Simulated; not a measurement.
**MoPd2: one candidate structure**

Where does MoPd2 go from the start given, structure listed in a database for this formula (Immm, No. 71)?

Program: an electronic-structure code. Level of theory: DFT r2SCAN, scalar-relativistic, plane waves, PAW. These are calculated values, not measurements.

**1. The starting structure**

Symmetry: Immm, No. 71, orthorhombic system. The conventional cell has a = 2.747 Å, b = 3.944 Å, c = 8.228 Å, α = 90.00°, β = 90.00°, γ = 90.00°. Around Mo (site symmetry mmm) lie 2 Mo at 2.75 Å and 10 Pd at 2.75 to 2.76 Å. Around Pd (site symmetry mm2) lie 7 Pd at 2.72 to 2.78 Å and 5 Mo at 2.75 to 2.76 Å.

As a file:

```cif
data_structure
_symmetry_space_group_name_H-M 'Immm'
_symmetry_Int_Tables_number 71
_cell_length_a 2.7471
_cell_length_b 3.9441
_cell_length_c 8.2276
_cell_angle_alpha 90.000
_cell_angle_beta 90.000
_cell_angle_gamma 90.000
_cell_volume 89.14
loop_
_atom_site_label
_atom_site_type_symbol
_atom_site_symmetry_multiplicity
_atom_site_Wyckoff_symbol
_atom_site_fract_x
_atom_site_fract_y
_atom_site_fract_z
_atom_site_occupancy
Mo1 Mo 2 a 0.00000 0.00000 0.00000 1
Pd1 Pd 4 i 0.50000 0.50000 0.83480 1
```

**2. Probe: one point at the start**

Input file input.yaml:

```yaml
crystal:
  lattice:
    - [-1.37353637, 1.972034755, 4.11380972]
    - [1.37353637, -1.972034755, 4.11380972]
    - [1.37353637, 1.972034755, -4.11380972]
  atoms:
    - { symbol: Mo, position: [0.0, 0.0, 0.0] }
    - { symbol: Pd, position: [0.33479688, 0.33479688, 0.0] }
    - { symbol: Pd, position: [0.66520312, 0.66520312, 0.0] }
basis:
  ecutwfc: 500
kpoints:
  mp_grid: { grid: [8, 8, 8] }
hamiltonian:
  xc: r2scan
scf:
  occupations: { method: gaussian, width: 0.1 }
  lower_state_search: "off"
output:
  forces: true
  stress: true
  eigenvalues: true
```

Started as:

```console
dft run input.yaml --threads 4 --pin off --max-ram 10240MiB --backend cpu --events-out ev --progress --plain --runs-dir out
```

The log of the run (excerpt; [...] marks lines left out):

```text
[...]
SCF converged after 8 iterations
Free energy (F): -18939.326977 eV
[...]
E sigma→0 (E₀):  -18939.320125 eV
Entropy (-TS):   -0.013704 eV (-4.568 meV/atom)
Fermi energy:    20.914984 eV
[...]
--- Forces (eV/Å), atoms counted from 1 ---
  atom   1  Mo     0.00000000    -0.00000000    -0.00000000
  atom   2  Pd    -0.00000000     0.00000000    -0.02707681
  atom   3  Pd     0.00000000    -0.00000000     0.02707681
[...]
--- Stress (GPa, compression-positive) ---
       -0.952539       0.000000       0.000000
        0.000000      -0.469911      -0.000000
        0.000000      -0.000000      -0.785096
  P = ⅓ Tr σ = -0.7358 GPa (-7.358 kbar)
--- Band table (eV; the first three rows and the last of 95) ---
[...]
```

Wall time 3.7 s (4 threads of Intel Xeon Platinum 8375C at 2.90GHz (Ice Lake), shared host); peak memory 0.59 GiB.

The probe gives pressure -0.7 GPa, largest force 0.03 eV/Å, gap on this mesh none (metal). The gap decides the next run's mesh: 20×20×20 points.

[end of part 1 of 2]
